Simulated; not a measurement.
# Sn3Bi: a sublattice displacement scan and further scans

The task, for Sn3Bi: measure how stiffly every Bi atom is held and follow a trigonal deformation at fixed volume.

Computed with an electronic-structure code (DFT PBEsol, scalar-relativistic, plane waves, PAW, unless a step's input says otherwise).

1 further run of the same task is left out (set aside as unsound or not needed). Runs told in other sessions of the task aren't counted.

### 1 The system as given

It takes space group Pm-3m (No. 221, cubic). Conventional cell: a = 4.795 Å, b = 4.795 Å, c = 4.795 Å, α = 90.00°, β = 90.00°, γ = 90.00°. Around Sn (site symmetry 4/mmm) lie 8 Sn at 3.39 Å and 4 Bi at 3.39 Å. Around Bi (site symmetry m-3m) lie 12 Sn at 3.39 Å.

Coordinates:

```
CELL_PARAMETERS angstrom
4.79475 0.00000 0.00000
0.00000 4.79475 0.00000
0.00000 0.00000 4.79475
ATOMIC_POSITIONS crystal
Sn 0.00000 0.50000 0.50000
Sn 0.50000 0.00000 0.50000
Sn 0.50000 0.50000 0.00000
Bi 0.00000 0.00000 0.00000
```

It goes back to an entry of the Materials Project, which need not be the stable form.

It is the result of an earlier relaxation at this level (volume 27.56 Å³/atom; gap on the mesh: none (metal)).

### 2 Zero of energy

Reference values: F = -30091.1772 eV; pressure 0.05 GPa; largest force 0.000 eV/Å; gap on the mesh none (metal). It was computed beforehand with the settings of the runs below.

### 3 The scan: a sublattice displacement scan

Every Bi atom is moved by x along the Cartesian unit vector (-1.000, 0.000, 0.000); the cell and all other atoms stay fixed. Forces below are components along that vector, summed over the moved atoms.

### 4 x = -0.200 Å

input.yaml reads:

```yaml
crystal:
  lattice:
    - [4.7947531381, 0.0, 0.0]
    - [0.0, 4.7947531381, 0.0]
    - [0.0, 0.0, 4.7947531381]
  atoms:
    - { symbol: Sn, position: [0.0, 0.5, 0.5] }
    - { symbol: Sn, position: [0.5, 0.0, 0.5] }
    - { symbol: Sn, position: [0.5, 0.5, 0.0] }
    - { symbol: Bi, position: [0.0417122622, 0.0, 0.0] }
basis:
  ecutwfc: 420
kpoints:
  mp_grid: { grid: [10, 10, 10] }
hamiltonian:
  xc: pbesol
scf:
  occupations: { method: gaussian, width: 0.15 }
output:
  forces: true
  stress: true
  eigenvalues: true
```

The run is started by

```bash
> dft run input.yaml --threads 1 --pin off --max-ram 2560MiB --backend cpu --events-out ev --progress --plain --runs-dir out
```

Log (excerpt; [...] marks lines left out):

```text
Warning: RAYON_NUM_THREADS=1 ignored (pool sized by the plan → 1); use --threads N
[...]
Pseudopotentials: kind: paw
Pseudopotential: Sn, paw, valence charge 14, recommended cutoff 420 eV (normal), Sn.paw
Pseudopotential: Bi, paw, valence charge 15, recommended cutoff 420 eV (normal), Bi.paw
Functional definition: PBEsol
[...]
Crystal: 4 atoms, lattice volume = 110.230 Å³
Basis set: ecut = 420 eV, 2109 PW (Γ), exchange–correlation on 72×72×72 points (8 copies of the dense FFT grid, shifted against one another)
Bands: 35, of which v1, the nominal top of the filled ones, is band 29 counted from 1 (28 counted from 0)
Symmetry: 8 space group operations
Space group: P4mm (ITA 99), of the structure as read, at distance tolerance 4.8e-5 Å
k-points: 126 of 1000 (time reversal used)
[...]
SCF iter   1: F=—  HF=-30091.150522 eV  |F-HF|=—  |Δ(HF+E_count)|=         —  Δρ=2.54e-3  dr2=4.46e-3  ethr=1.77e-3  ⟨swp⟩=7.1  Hψ=20638  notcnv=0
[...]
SCF iter   6: F=-30091.147975 eV  HF=-30091.147975 eV  |F-HF|=3.23e-9  |Δ(HF+E_count)|=   8.51e-8  Δρ=4.35e-6  dr2=2.65e-8  ethr=1.75e-10  ⟨swp⟩=9.2  Hψ=21837  notcnv=0
[...]
SCF converged after 6 iterations
Free energy (F): -30091.147975 eV
[...]
E sigma→0 (E₀):  -30091.135835 eV
Entropy (-TS):   -0.024279 eV (-6.070 meV/atom)
Fermi energy:    11.420734 eV
[...]
--- Forces (eV/Å), atoms counted from 1 ---
  atom   1  Sn    -0.19782697    -0.00000000     0.00000000
  atom   2  Sn     0.25090457     0.00000000     0.00000000
  atom   3  Sn     0.25090457     0.00000000     0.00000000
  atom   4  Bi    -0.30397958    -0.00000000     0.00000000
[...]
--- Stress (GPa, compression-positive) ---
        0.273747      -0.000000       0.000000
       -0.000000       0.481733       0.000000
        0.000000       0.000000       0.481733
  P = ⅓ Tr σ = 0.4124 GPa (4.124 kbar)
--- Band table (eV; the first three rows and the last of 126) ---
[...]
```

Run time: 48 s. Hardware: 1 thread of Arm Neoverse V1, shared host; peak memory 0.58 GiB.

### 5 Point x = 0.150 Å

input.yaml, as its differences from that of step 4:

```diff
@@ -9,3 +9,3 @@
     - { symbol: Sn, position: [0.5, 0.5, 0.0] }
-    - { symbol: Bi, position: [0.0417122622, 0.0, 0.0] }
+    - { symbol: Bi, position: [-0.0312841966, 0.0, 0.0] }
 basis:
```

The run is started by

```bash
> dft run input.yaml --threads 1 --pin off --max-ram 2560MiB --backend cpu --events-out ev --progress --plain --runs-dir out
```

Log (excerpt; [...] marks lines left out):

```text
Warning: RAYON_NUM_THREADS=1 ignored (pool sized by the plan → 1); use --threads N
[...]
[... 4 set-up lines as earlier in the session ...]
[...]
Crystal: 4 atoms, lattice volume = 110.230 Å³
Basis set: ecut = 420 eV, 2109 PW (Γ), exchange–correlation on 72×72×72 points (8 copies of the dense FFT grid, shifted against one another)
Bands: 35, of which v1, the nominal top of the filled ones, is band 29 counted from 1 (28 counted from 0)
[... 2 set-up lines as earlier in the session ...]
k-points: 126 of 1000 (time reversal used)
[...]
SCF iter   1: F=—  HF=-30091.163624 eV  |F-HF|=—  |Δ(HF+E_count)|=         —  Δρ=2.53e-3  dr2=4.43e-3  ethr=1.77e-3  ⟨swp⟩=7.0  Hψ=20656  notcnv=0
[...]
SCF iter   6: F=-30091.161043 eV  HF=-30091.161043 eV  |F-HF|=2.94e-9  |Δ(HF+E_count)|=   9.15e-8  Δρ=4.40e-6  dr2=2.69e-8  ethr=1.75e-10  ⟨swp⟩=9.3  Hψ=21794  notcnv=0
[...]
SCF converged after 6 iterations
Free energy (F): -30091.161043 eV
[...]
E sigma→0 (E₀):  -30091.148897 eV
Entropy (-TS):   -0.024292 eV (-6.073 meV/atom)
Fermi energy:    11.419208 eV
[...]
--- Forces (eV/Å), atoms counted from 1 ---
  atom   1  Sn     0.14537730     0.00000000     0.00000000
  atom   2  Sn    -0.18274893    -0.00000000     0.00000000
  atom   3  Sn    -0.18274893    -0.00000000     0.00000000
  atom   4  Bi     0.22012024     0.00000000     0.00000000
[...]
--- Stress (GPa, compression-positive) ---
        0.171266      -0.000000       0.000000
       -0.000000       0.293193       0.000000
        0.000000       0.000000       0.293193
  P = ⅓ Tr σ = 0.2526 GPa (2.526 kbar)
--- Band table (eV; the first three rows and the last of 126) ---
[...]
```

Run time: 48 s. Hardware: 1 thread of Arm Neoverse V1, shared host; peak memory 0.58 GiB.

### 6 x = -0.100 Å

input.yaml, as its differences from that of step 5:

```diff
@@ -9,3 +9,3 @@
     - { symbol: Sn, position: [0.5, 0.5, 0.0] }
-    - { symbol: Bi, position: [-0.0312841966, 0.0, 0.0] }
+    - { symbol: Bi, position: [0.0208561311, 0.0, 0.0] }
 basis:
@@ -22 +22,5 @@
   eigenvalues: true
+  write_density: true
+  write_potential: true
+  elf: true
+  volumetric_format: npy
```

The run is started by

```bash
> dft run input.yaml --threads 1 --pin off --max-ram 2560MiB --backend cpu --events-out ev --progress --plain --runs-dir out
```

Log:

```text
Warning: RAYON_NUM_THREADS=1 ignored (pool sized by the plan → 1); use --threads N
Engine: dft, aarch64-unknown-linux-gnu
[... 4 set-up lines as earlier in the session ...]
  exchange = pbesol_x
  correlation = pbesol_c
Crystal: 4 atoms, lattice volume = 110.230 Å³
Basis set: ecut = 420 eV, 2109 PW (Γ), exchange–correlation on 72×72×72 points (8 copies of the dense FFT grid, shifted against one another)
Bands: 35, of which v1, the nominal top of the filled ones, is band 29 counted from 1 (28 counted from 0)
[... 2 set-up lines as earlier in the session ...]
k-points: 126 of 1000 (time reversal used)
Non-local potential: Sn, projectors of the file, l = 0: 2, l = 1: 2, l = 2: 2, l = 3: 2
Non-local potential: Bi, projectors of the file, l = 0: 2, l = 1: 2, l = 2: 2, l = 3: 2
PAW form: soft (Blöchl's): semilocal exchange-correlation on the pseudo side does not see the compensation charge
PAW frozen core: Sn, regenerated for the run's functional, and the local potential with it (the file was generated under x = pbe(κ = 0.804, μ = 0.2195149727645171), c = pbe(β = 0.06672455060314922))
PAW frozen core: Bi, regenerated for the run's functional, and the local potential with it (the file was generated under x = pbe(κ = 0.804, μ = 0.2195149727645171), c = pbe(β = 0.06672455060314922))
PAW one-centre angular grid: Sn, 590 points (default); XC on 64 Gauss nodes
PAW one-centre angular grid: Bi, 590 points (default); XC on 64 Gauss nodes
Initial density: superposition of atomic densities (neutral atoms: chi_scale 0, normalization atom), corrected by the library's trained network
Initial wavefunctions: pseudopotential atomic-orbital guess
Functional: x = pbesol(κ = 0.804, μ = 0.12345679012345678), c = pbesol(β = 0.046)
SCF iter   1: F=—  HF=-30091.172734 eV  |F-HF|=—  |Δ(HF+E_count)|=         —  Δρ=2.51e-3  dr2=4.41e-3  ethr=1.77e-3  ⟨swp⟩=7.0  Hψ=20584  notcnv=0
preconditioner: auto → Kerker (q_TF=auto, 2.444 Å⁻¹)  [metal: Δε(μ)=0.016 eV  Ē_g=19.336 eV  σ=0.150 eV  W_gap=0.06  n_scr=26 (ndim 8)  ℏωp=26.7 eV  f_vac=0.000  D(μ)=2.15/eV (n_scr^D=18)]
SCF iter   2: F=—  HF=-30091.170490 eV  |F-HF|=—  |Δ(HF+E_count)|=   2.24e-3  Δρ=1.11e-3  dr2=1.07e-3  ethr=7.73e-6  ⟨swp⟩=2.0  Hψ=8201  notcnv=0
SCF iter   3: F=—  HF=-30091.170134 eV  |F-HF|=—  |Δ(HF+E_count)|=   3.56e-4  Δρ=2.38e-4  dr2=1.13e-4  ethr=1.88e-6  ⟨swp⟩=2.4  Hψ=8001  notcnv=0
SCF iter   4: F=—  HF=-30091.170102 eV  |F-HF|=—  |Δ(HF+E_count)|=   3.13e-5  Δρ=6.59e-5  dr2=1.11e-5  ethr=1.99e-7  ⟨swp⟩=2.0  Hψ=5009  notcnv=0
SCF iter   5: F=—  HF=-30091.170102 eV  |F-HF|=—  |Δ(HF+E_count)|=   4.29e-7  Δρ=2.28e-5  dr2=7.95e-7  ethr=1.95e-8  ⟨swp⟩=2.0  Hψ=5226  notcnv=0
SCF iter   6: F=-30091.170102 eV  HF=-30091.170102 eV  |F-HF|=2.58e-9  |Δ(HF+E_count)|=   1.08e-7  Δρ=4.56e-6  dr2=2.81e-8  ethr=1.75e-10  ⟨swp⟩=14.0  Hψ=36741  notcnv=0
SCF 1 converged in 6 iterations: F = -30091.170102 eV  dr2 = 2.81e-8
SCF converged after 6 iterations
Free energy (F): -30091.170102 eV
Harris-Foulkes:  -30091.170102 eV  (|F-HF|=2.58e-9)
Internal energy: -30091.145833 eV  (E = F + TS)
E sigma→0 (E₀):  -30091.157968 eV
Entropy (-TS):   -0.024269 eV (-6.067 meV/atom)
Fermi energy:    11.417423 eV
--- Per-component energies (eV) ---
  E_band       = -310.948486
  E_kinetic    = 862.685785
  E_local      = -3819.682339  (includes V_loc(G=0)·N_el)
  E_nonlocal   = 468.960113
  E_hartree    = 1977.863995
  E_xc         = -1290.527809
  E_vxc        = -437.505016  (∫ρ·V_xc dr)
  E_paw        = -22698.515979  (= ΣΔE_a)
  E_vpaw       = -1341.130509  (= ΣTr[D̂ρ^β])
  E_aug_tail   = -0.000469  (compensation charges beyond the density's cutoff)
  E_ewald      = -5592.873403
  E_core_change = 0.944272  (= ΣΔE_core)
  E_smearing   = -0.024269  (= −TS)
  E_closure    = -0.000000  (closes the sum)
  Σ components = -30091.170102   (vs F -30091.170102, Δ=0.00e0)
--- Forces (eV/Å), atoms counted from 1 ---
  atom   1  Sn    -0.09534498    -0.00000000     0.00000000
  atom   2  Sn     0.11925143     0.00000000     0.00000000
  atom   3  Sn     0.11925143     0.00000000     0.00000000
  atom   4  Bi    -0.14315969    -0.00000000     0.00000000
  max |Σ_I F_I| component: 1.80e-6 eV/Å
--- Stress (GPa, compression-positive) ---
        0.099922      -0.000000       0.000000
       -0.000000       0.157062       0.000000
        0.000000       0.000000       0.157062
  P = ⅓ Tr σ = 0.1380 GPa (1.380 kbar)
--- Band table (eV; the first three rows and the last of 126) ---
  k-point 0: bands = ["-11.5055", "-11.5055", "-11.5050", "-11.5011", "-11.5002", "-10.2199", "-10.2199", "-10.2197", "-10.1977", "-10.1612", "-10.1606", "-10.1051", "-10.1040", "-10.1040", "-10.0591", "-10.0581", "-10.0417", "-10.0035", "-10.0035", "-10.0033", "-1.1268", "3.6491", "6.3075", "6.3243", "7.3322", "7.3322", "7.3686", "12.7226", "12.7301", "12.7301", "13.1843", "13.1843", "13.1893", "16.0067", "16.5234"]
  k-point 1: bands = ["-11.5054", "-11.5047", "-11.5041", "-11.5004", "-11.4996", "-10.2194", "-10.2152", "-10.2150", "-10.1945", "-10.1611", "-10.1581", "-10.1063", "-10.1053", "-10.1046", "-10.0611", "-10.0589", "-10.0442", "-10.0090", "-10.0087", "-10.0035", "-1.0732", "3.5274", "5.7661", "6.3400", "7.4091", "7.4358", "8.1528", "12.3725", "12.4915", "12.5100", "12.8705", "13.1349", "13.1389", "16.2920", "16.8171"]
  k-point 2: bands = ["-11.5051", "-11.5025", "-11.5020", "-11.4993", "-11.4975", "-10.2182", "-10.2017", "-10.2015", "-10.1854", "-10.1611", "-10.1506", "-10.1096", "-10.1087", "-10.1061", "-10.0688", "-10.0594", "-10.0513", "-10.0245", "-10.0243", "-10.0035", "-0.9182", "3.1329", "5.2523", "6.4179", "7.6376", "7.6606", "9.4603", "11.6623", "11.7542", "11.8626", "12.2230", "13.3068", "13.3102", "16.6118", "17.1345"]
  k-point 125: bands = ["-11.5030", "-11.5030", "-11.5027", "-11.4916", "-11.4903", "-10.1911", "-10.1733", "-10.1731", "-10.1731", "-10.1666", "-10.1666", "-10.1662", "-10.0932", "-10.0922", "-10.0701", "-10.0694", "-10.0694", "-10.0277", "-10.0277", "-10.0275", "0.6282", "4.4547", "4.4547", "4.4695", "6.2750", "6.2806", "6.2806", "6.7144", "16.1240", "16.1240", "16.1352", "16.8147", "16.8283", "16.8283", "16.9788"]
```

It took 67 s on 1 thread of Arm Neoverse V1, shared host; peak memory 0.58 GiB.

Density in a lattice plane of the grid's cell (edges 4.79 and 4.79 Å, at 0.000 of the third edge), which holds Sn and Bi.

Ten even steps from ' ' (0.05 e/Å³) to '@' (16.52 e/Å³):
```
====--::..                                ..::--
::::::..                                    ..::
......                                        ..
                                                
                                                
                                                
                      ......                    
                    ..------..                  
                  ..--**##**--..                
                  ..==%%@@%%==..                
                  ..--**##**--..                
                    ..------..                  
                      ......                    
                                                
                                                
                                                
......                                        ..
::::::..                                    ..::
====--::..                                ..::--
======::..                                ..::==
```
Columns run along the first of these edges and rows up along the second, over one cell in 24 and 20 even steps from the bottom left corner. Atoms in the plane (fractional): Sn at (0.50, 0.50), Bi at (0.02, 0.00).

ELF in the same plane.

Ten even steps from ' ' (0.00) to '@' (0.47):
```
::::::++%%@@%%%%**==--::::::::--==**%%%%@@%%++::
----++##@@@@%%##**==----::::::--==**%%%%@@@@##++
%%%%%%@@@@%%%%##++++==============++##%%%%@@@@%%
@@@@@@%%%%%%##****************++++++**##%%%%@@@@
%%%%%%%%####****################****++++**##%%%%
######********######################**++++++**##
++++++++++**########**++++++**########++========
------==++**######**--::..::--**######**==------
::::::--++**######==..      ..==########++--::::
....::--++######**--          --**######++--::..
::::::--++**######==..      ..==########++--::::
------==++**######**--::..::--**######**==------
++++++++++**########**++++++**########++========
######********######################**++++++**##
%%%%%%%%####****################****++++**##%%%%
@@@@@@%%%%%%##****************++++++**##%%%%@@@@
%%%%%%@@@@%%%%##++++==============++##%%%%@@@@%%
----++##@@@@%%##**==----::::::--==**%%%%@@@@##++
::::::++%%@@%%%%**==--::::::::--==**%%%%@@%%++::
####  ==##@@%%%%**==--::....::--==##%%%%@@##==  
```
Columns run along the first of these edges and rows up along the second, over one cell in 24 and 20 even steps from the bottom left corner. Atoms in the plane (fractional): Sn at (0.50, 0.50), Bi at (0.02, 0.00).

Both are smooth fields of the valence electrons: close to the nuclei they are not physical.

### 7 All points together

Collected from the runs (energy zero: the undisturbed cell):

| x (Å) | ΔE (meV/cell) | force on the moved atoms (eV/Å) | pressure (GPa) |
| --- | --- | --- | --- |
| -0.200 | 29.2 | 0.304 | 0.4 |
| -0.100 | 7.1 | 0.143 | 0.1 |
| 0.000 | 0.0 | 0.000 | 0.0 |
| 0.150 | 16.1 | -0.220 | 0.3 |

### 8 Zero of the scan

input.yaml reads:

```yaml
crystal:
  lattice:
    - [4.7947531381, 0.0, 0.0]
    - [0.0, 4.7947531381, 0.0]
    - [0.0, 0.0, 4.7947531381]
  atoms:
    - { symbol: Sn, position: [0.0, 0.5, 0.5] }
    - { symbol: Sn, position: [0.5, 0.0, 0.5] }
    - { symbol: Sn, position: [0.5, 0.5, 0.0] }
    - { symbol: Bi, position: [0.0, 0.0, 0.0] }
basis:
  ecutwfc: 420
kpoints:
  mp_grid: { grid: [12, 12, 12] }
hamiltonian:
  xc: pbesol
scf:
  occupations: { method: gaussian, width: 0.15 }
output:
  forces: true
  stress: true
  eigenvalues: true
```

The run is started by

```bash
> dft run input.yaml --threads 1 --pin off --max-ram 2560MiB --backend cpu --events-out ev --progress --plain --runs-dir out
```

Log (excerpt; [...] marks lines left out):

```text
Warning: RAYON_NUM_THREADS=1 ignored (pool sized by the plan → 1); use --threads N
[...]
[... 4 set-up lines as earlier in the session ...]
[...]
Crystal: 4 atoms, lattice volume = 110.230 Å³
Basis set: ecut = 420 eV, 2109 PW (Γ), exchange–correlation on 72×72×72 points (8 copies of the dense FFT grid, shifted against one another)
Bands: 35, of which v1, the nominal top of the filled ones, is band 29 counted from 1 (28 counted from 0)
Symmetry: 48 space group operations
Space group: Pm-3m (ITA 221), of the structure as read, at distance tolerance 4.8e-5 Å
k-points: 84 of 1728
[...]
SCF iter   1: F=—  HF=-30091.179732 eV  |F-HF|=—  |Δ(HF+E_count)|=         —  Δρ=2.60e-3  dr2=4.51e-3  ethr=1.77e-3  ⟨swp⟩=6.8  Hψ=13564  notcnv=0
[...]
SCF iter   6: F=-30091.177163 eV  HF=-30091.177163 eV  |F-HF|=1.06e-9  |Δ(HF+E_count)|=   1.35e-7  Δρ=4.26e-6  dr2=2.42e-8  ethr=1.75e-10  ⟨swp⟩=9.2  Hψ=14604  notcnv=0
[...]
SCF converged after 6 iterations
Free energy (F): -30091.177163 eV
[...]
E sigma→0 (E₀):  -30091.163996 eV
Entropy (-TS):   -0.026335 eV (-6.584 meV/atom)
Fermi energy:    11.373382 eV
[...]
--- Forces (eV/Å), atoms counted from 1 ---
  atom   1  Sn     0.00000000    -0.00000000    -0.00000000
  atom   2  Sn    -0.00000000    -0.00000000    -0.00000000
  atom   3  Sn     0.00000000     0.00000000     0.00000000
  atom   4  Bi    -0.00000000     0.00000000    -0.00000000
[...]
--- Stress (GPa, compression-positive) ---
        0.208096       0.000000       0.000000
        0.000000       0.208096       0.000000
        0.000000       0.000000       0.208096
  P = ⅓ Tr σ = 0.2081 GPa (2.081 kbar)
--- Band table (eV; the first three rows and the last of 84) ---
[...]
```

It took 19 s on 1 thread of Arm Neoverse V1, shared host; peak memory 0.51 GiB.

The reference gives a free energy of -30091.1772 eV, pressure 0.21 GPa, largest force 0.000 eV/Å and gap on the mesh none (metal).

### 9 Setting up a trigonal deformation path

At fixed volume and fractional coordinates, lengths along (0.577, 0.577, 0.577) are scaled against those across it; ρ is that ratio over its starting value.

[end of part 1 of 2]
